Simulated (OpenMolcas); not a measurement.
**Mo²⁺ among point charges: CASSCF levels and susceptibility**

How does a field of 6 point charges split the states of Mo²⁺, and what χT follows?

Method: state-averaged CASSCF, spin-orbit coupling by RASSI with atomic mean-field integrals. Code: OpenMolcas 26.06.

1 further run of the same task is left out (it didn't finish).

## (1) What is computed

| Item | Value |
| --- | --- |
| Species | Mo²⁺ (molybdenum, Z = 42, 40 electrons) |
| Basis | ANO-RCC-VDZP [6s5p3d1f], 43 functions |
| Scalar Hamiltonian | DKH2, point nucleus |
| Inactive shells | 1s 2s 2p 3s 3p 3d 4s 4p |
| Active space | 4 electrons in 5 orbitals (4d) |
| Some configurations of this space | 4d4 |
| Orbitals | optimised for each spin and parity, averaged over all roots |

The outer shells:

4d4
```
4d [↑ ][↑ ][↑ ][↑ ][  ]
```

The ion sits among 6 point charges of -1.5 e arranged as a trigonal prism (D3h), 2.05 Å from the ion, with a polar angle of 41.2° against the regular 49.1°. The active orbitals were held to one l.

The work runs as a chain of OpenMolcas steps in one folder; each step below is one input file. Labels, J, g values, rates, χT and fits are worked out afterwards by a script from the matrices that RASSI stores.

## (2) GATEWAY and SEWARD: basis and integrals

a.inp

```
&GATEWAY
Coord
1

Mo 0.0 0.0 0.0
Basis=ANO-RCC-VDZP
Group=NoSym
NoMove
AngMom=0.0 0.0 0.0
AMFI
XField
6 Angstrom 0
1.351498 0.000000 1.541413 -1.500000
-0.675749 1.170431 1.541413 -1.500000
-0.675749 -1.170431 1.541413 -1.500000
1.351498 0.000000 -1.541413 -1.500000
-0.675749 1.170431 -1.541413 -1.500000
-0.675749 -1.170431 -1.541413 -1.500000
&SEWARD
```

Started as:

```console
OMP_NUM_THREADS=1 MOLCAS_MEM=1689 MOLCAS_PROJECT=a pymolcas a.inp > a.log
```

Standard output:

```text
Basis set label: MO.ANO-RCC...6S5P3D1F.

      Electronic valence basis set:
      ------------------
      Associated Effective Charge  42.000000 au
      Associated Actual Charge     42.000000 au
      Nuclear Model: Point charge

      Shell  nPrim  nBasis  Cartesian Spherical Contaminant
         s      21       6        X
         p      18       5        X
         d      13       3                 X
         f       6       1                 X
                  Relativistic Douglas-Kroll-Hess integrals:
                    - DKH order of Hamiltonian: 2
                    - DKH order of Properties : 0
                  Atomic mean-field integrals
```

## (3) CASSCF: quintets, 5 roots

a.inp

```
&RASSCF
FileOrb=start.orb
Symmetry=1
Spin=5
nActEl=4 0 0
Inactive=18
Ras2=5
CIRoot=5 5 1
SDav=5
CIMx=300
Iter=120 100
PrWF=0.3
OrbListing=Nothing
MaxOrb=0
SupSym
1
15 10 11 12 13 14 19 20 21 22 23 32 33 34 35 36
>>> COPY $Project.JobIph JOB001
```

Started as:

```console
OMP_NUM_THREADS=1 MOLCAS_MEM=1689 MOLCAS_PROJECT=a pymolcas a.inp > a.log
```

start.orb holds the contracted functions of the basis, ordered by shell, or the orbitals of the step before.

Standard output:

```text
Wave function specifications:
      -----------------------------

      Number of closed shell electrons          36
      Number of electrons in active shells       4
      Max number of holes in RAS1 space          0
      Max nr of electrons in RAS3 space          0
      Number of inactive orbitals               18
      Number of active orbitals                  5
      Number of secondary orbitals              20
      Spin quantum number                      2.0
      State symmetry                             1
Orbital specifications:
      -----------------------

      Symmetry species                           1
                                                 a
      Frozen orbitals                            0
      Inactive orbitals                         18
      Active orbitals                            5
      RAS1 orbitals                              0
      RAS2 orbitals                              5
      RAS3 orbitals                              0
      Secondary orbitals                        20
      Deleted orbitals                           0
      Number of basis functions                 43
      Number of CSFs                             5
      Number of root(s) required                 5
      Iter CI   SX   CI       RASSCF       Energy    max ROT     max BLB   max BLB  Level Ln srch  Step   QN
          iter iter root      energy       change     param      element    value   shift minimum  type update
 Nr of preliminary CI iterations:   1
      Total energies have been shifted. Add                -4000.00 au
        1   1    6    0   -49.54438469    0.00E+00   1.38E-01*  18  31 1 -1.45E-01*  0.00   0.00    SX    NO
        2   1    7    0   -49.58147992   -3.71E-02*  5.92E-02   17  30 1  7.53E-02*  0.00   0.00    SX    NO
        3   1    7    0   -49.58620671   -4.73E-03*  2.57E-02   18  31 1 -3.67E-02*  0.00   0.00    SX    NO
        4   1    6    0   -49.58761551   -1.41E-03*  1.51E-02   17  30 1  2.07E-02*  0.00   0.00    SX    NO
        5   1    6    0   -49.58803181   -4.16E-04*  5.31E-03   18  31 1 -1.15E-02*  0.00   0.64    QN   YES
        6   1    5    0   -49.58823361   -2.02E-04*  1.72E-04   18  31 1 -3.01E-04*  0.00   1.03    QN   YES
        7   1    3    0   -49.58823378   -1.75E-07*  3.61E-06   17  30 1  1.51E-05   0.00   1.00    QN   YES
        8   1    3    0   -49.58823378   -2.00E-10   6.30E-07   17  30 1  2.72E-06   0.00   1.22    QN   YES
      Convergence after  8 iterations
        9   1    3    0   -49.58823378   -1.00E-11   6.30E-07   18  31 1 -6.36E-08   0.00   1.22    QN   YES
      Natural orbitals and occupation numbers for root  1
      sym 1:   1.000000   0.000000   1.000000   1.000000   1.000000
      Natural orbitals and occupation numbers for root  2
      sym 1:   1.000000   1.000000   1.000000   0.000000   1.000000
      Natural orbitals and occupation numbers for root  3
      sym 1:   1.000000   1.000000  -0.000000   1.000000   1.000000
::    RASSCF root number  1 Total energy:  -4049.62974560
::    RASSCF root number  2 Total energy:  -4049.62974558
::    RASSCF root number  3 Total energy:  -4049.62283711
::    RASSCF root number  4 Total energy:  -4049.52942032
::    RASSCF root number  5 Total energy:  -4049.52942031
```

## (4) CASSCF: triplets, 45 roots

a.inp

```
&RASSCF
FileOrb=start.orb
Symmetry=1
Spin=3
nActEl=4 0 0
Inactive=18
Ras2=5
CIRoot=45 45 1
SDav=45
CIMx=300
Iter=120 100
PrWF=0.3
OrbListing=Nothing
MaxOrb=0
SupSym
1
15 10 11 12 13 14 19 20 21 22 23 32 33 34 35 36
>>> COPY $Project.JobIph JOB002
```

Standard output:

```text
Wave function specifications:
      -----------------------------

      Number of closed shell electrons          36
      Number of electrons in active shells       4
      Max number of holes in RAS1 space          0
      Max nr of electrons in RAS3 space          0
      Number of inactive orbitals               18
      Number of active orbitals                  5
      Number of secondary orbitals              20
      Spin quantum number                      1.0
      State symmetry                             1
Orbital specifications:
      -----------------------

      Symmetry species                           1
                                                 a
      Frozen orbitals                            0
      Inactive orbitals                         18
      Active orbitals                            5
      RAS1 orbitals                              0
      RAS2 orbitals                              5
      RAS3 orbitals                              0
      Secondary orbitals                        20
      Deleted orbitals                           0
      Number of basis functions                 43
      Number of CSFs                            45
      Number of root(s) required                45
      Iter CI   SX   CI       RASSCF       Energy    max ROT     max BLB   max BLB  Level Ln srch  Step   QN
          iter iter root      energy       change     param      element    value   shift minimum  type update
 Nr of preliminary CI iterations:   1
      Total energies have been shifted. Add                -4000.00 au
        1   1    4    0   -49.48787985    0.00E+00  -1.58E-02   23  36 1 -9.53E-03*  0.00   0.00    SX    NO
        2   1    6    0   -49.48843212   -5.52E-04*  7.22E-03   16  30 1 -1.14E-02*  0.00   0.00    SX    NO
        3   1    6    0   -49.48852600   -9.39E-05*  4.49E-03   18  31 1  4.93E-03*  0.00   0.00    SX    NO
        4   1    6    0   -49.48855520   -2.92E-05*  2.56E-03   16  30 1 -3.16E-03*  0.00   0.00    SX    NO
        5   1    5    0   -49.48856517   -9.97E-06*  9.48E-04   17  29 1  1.79E-03*  0.00   0.63    QN   YES
        6   1    3    0   -49.48857029   -5.12E-06*  3.56E-06   11  36 1  4.46E-06   0.00   1.00    QN   YES
        7   1    3    0   -49.48857029   -8.73E-11   3.00E-07   16  27 1  9.48E-07   0.00   1.07    QN   YES
      Convergence after  7 iterations
        8   1    3    0   -49.48857029   -3.64E-12   3.00E-07   17  29 1 -1.08E-07   0.00   1.07    QN   YES
      Natural orbitals and occupation numbers for root  1
      sym 1:   0.987537   0.028200   0.998295   0.028200   1.957768
      Natural orbitals and occupation numbers for root  2
      sym 1:   1.957768   0.028200   0.998295   0.028200   0.987537
      Natural orbitals and occupation numbers for root  3
      sym 1:   1.414746   0.521084   0.128333   0.521088   1.414749
::    RASSCF root number  1 Total energy:  -4049.63058204
::    RASSCF root number  2 Total energy:  -4049.63058203
::    RASSCF root number  3 Total energy:  -4049.60736501
::    RASSCF root number  4 Total energy:  -4049.60736501
::    RASSCF root number  5 Total energy:  -4049.60549384
::    RASSCF root number  6 Total energy:  -4049.60549384
::    RASSCF root number  7 Total energy:  -4049.56673535
::    RASSCF root number  8 Total energy:  -4049.56673535
::    RASSCF root number  9 Total energy:  -4049.56414332
::    RASSCF root number 10 Total energy:  -4049.55705637
::    RASSCF root number 11 Total energy:  -4049.55705636
::    RASSCF root number 12 Total energy:  -4049.55392725
::    RASSCF root number 13 Total energy:  -4049.55392725
::    RASSCF root number 14 Total energy:  -4049.54597255
::    RASSCF root number 15 Total energy:  -4049.54597254
::    RASSCF root number 16 Total energy:  -4049.54434129
::    RASSCF root number 17 Total energy:  -4049.54434129
::    RASSCF root number 18 Total energy:  -4049.53977780
::    RASSCF root number 19 Total energy:  -4049.53549394
::    RASSCF root number 20 Total energy:  -4049.53549394
::    RASSCF root number 21 Total energy:  -4049.53372101
::    RASSCF root number 22 Total energy:  -4049.51590706
::    RASSCF root number 23 Total energy:  -4049.51590706
::    RASSCF root number 24 Total energy:  -4049.49662029
::    RASSCF root number 25 Total energy:  -4049.45603920
::    RASSCF root number 26 Total energy:  -4049.45603920
::    RASSCF root number 27 Total energy:  -4049.45516901
::    RASSCF root number 28 Total energy:  -4049.45516901
::    RASSCF root number 29 Total energy:  -4049.45048498
::    RASSCF root number 30 Total energy:  -4049.45048498
```

## (5) Reference wave functions, singlets, 50 roots

a.inp

```
&RASSCF
FileOrb=start.orb
Symmetry=1
Spin=1
nActEl=4 0 0
Inactive=18
Ras2=5
CIRoot=50 50 1
SDav=50
CIMx=300
Iter=120 100
PrWF=0.3
OrbListing=Nothing
MaxOrb=0
SupSym
1
15 10 11 12 13 14 19 20 21 22 23 32 33 34 35 36
>>> COPY $Project.JobIph JOB003
```

Standard output:

```text
Wave function specifications:
      -----------------------------

      Number of closed shell electrons          36
      Number of electrons in active shells       4
      Max number of holes in RAS1 space          0
      Max nr of electrons in RAS3 space          0
      Number of inactive orbitals               18
      Number of active orbitals                  5
      Number of secondary orbitals              20
      Spin quantum number                      0.0
      State symmetry                             1
Orbital specifications:
      -----------------------

      Symmetry species                           1
                                                 a
      Frozen orbitals                            0
      Inactive orbitals                         18
      Active orbitals                            5
      RAS1 orbitals                              0
      RAS2 orbitals                              5
      RAS3 orbitals                              0
      Secondary orbitals                        20
      Deleted orbitals                           0
      Number of basis functions                 43
      Number of CSFs                            50
      Number of root(s) required                50
      Iter CI   SX   CI       RASSCF       Energy    max ROT     max BLB   max BLB  Level Ln srch  Step   QN
          iter iter root      energy       change     param      element    value   shift minimum  type update
 Nr of preliminary CI iterations:   1
      Total energies have been shifted. Add                -4000.00 au
        1   1    4    0   -49.43907928    0.00E+00   6.36E-03   20  35 1  4.64E-03*  0.00   0.00    SX    NO
        2   1    6    0   -49.43921190   -1.33E-04*  2.99E-03   16  30 1 -5.61E-03*  0.00   0.00    SX    NO
        3   1    6    0   -49.43923476   -2.29E-05*  1.86E-03   18  31 1  2.48E-03*  0.00   0.00    SX    NO
        4   1    5    0   -49.43924219   -7.43E-06*  1.09E-03   17  29 1 -1.62E-03*  0.00   0.00    SX    NO
        5   1    5    0   -49.43924481   -2.62E-06*  4.07E-04   16  30 1  9.38E-04*  0.00   0.63    QN   YES
        6   1    3    0   -49.43924624   -1.43E-06* -1.27E-06   17  26 1  1.84E-06   0.00   1.00    QN   YES
        7   1    2    0   -49.43924624   -1.68E-11   1.55E-07   17  26 1  5.08E-07   0.00   1.10    QN   YES
      Convergence after  7 iterations
        8   1    2    0   -49.43924624   -2.27E-12   1.55E-07   17  29 1  3.92E-08   0.00   1.10    QN   YES
      Natural orbitals and occupation numbers for root  1
      sym 1:   1.807721   0.090208   0.204144   0.090207   1.807721
      Natural orbitals and occupation numbers for root  2
      sym 1:   0.987812   0.041756   0.980104   0.041756   1.948572
      Natural orbitals and occupation numbers for root  3
      sym 1:   1.948572   0.041756   0.987812   0.041756   0.980104
::    RASSCF root number  1 Total energy:  -4049.60303477
::    RASSCF root number  2 Total energy:  -4049.58100374
::    RASSCF root number  3 Total energy:  -4049.58100373
::    RASSCF root number  4 Total energy:  -4049.56942879
::    RASSCF root number  5 Total energy:  -4049.56942879
::    RASSCF root number  6 Total energy:  -4049.55688176
::    RASSCF root number  7 Total energy:  -4049.55688175
::    RASSCF root number  8 Total energy:  -4049.53813432
::    RASSCF root number  9 Total energy:  -4049.53813432
::    RASSCF root number 10 Total energy:  -4049.53255635
::    RASSCF root number 11 Total energy:  -4049.53255635
::    RASSCF root number 12 Total energy:  -4049.52389839
::    RASSCF root number 13 Total energy:  -4049.52389839
::    RASSCF root number 14 Total energy:  -4049.52080272
::    RASSCF root number 15 Total energy:  -4049.52080272
::    RASSCF root number 16 Total energy:  -4049.51438857
::    RASSCF root number 17 Total energy:  -4049.50583075
::    RASSCF root number 18 Total energy:  -4049.50583072
::    RASSCF root number 19 Total energy:  -4049.50134385
::    RASSCF root number 20 Total energy:  -4049.49971322
::    RASSCF root number 21 Total energy:  -4049.49971321
::    RASSCF root number 22 Total energy:  -4049.48897628
::    RASSCF root number 23 Total energy:  -4049.48897627
::    RASSCF root number 24 Total energy:  -4049.48402461
::    RASSCF root number 25 Total energy:  -4049.48402459
::    RASSCF root number 26 Total energy:  -4049.47378590
::    RASSCF root number 27 Total energy:  -4049.47378590
::    RASSCF root number 28 Total energy:  -4049.43187840
::    RASSCF root number 29 Total energy:  -4049.41331333
::    RASSCF root number 30 Total energy:  -4049.41331333
```

(Continued in part 2 of 2.)

Run time: the OpenMolcas run behind this took 21 s (wall time) on one thread of Arm Neoverse V2. The host was shared with other jobs, which can slow a run.
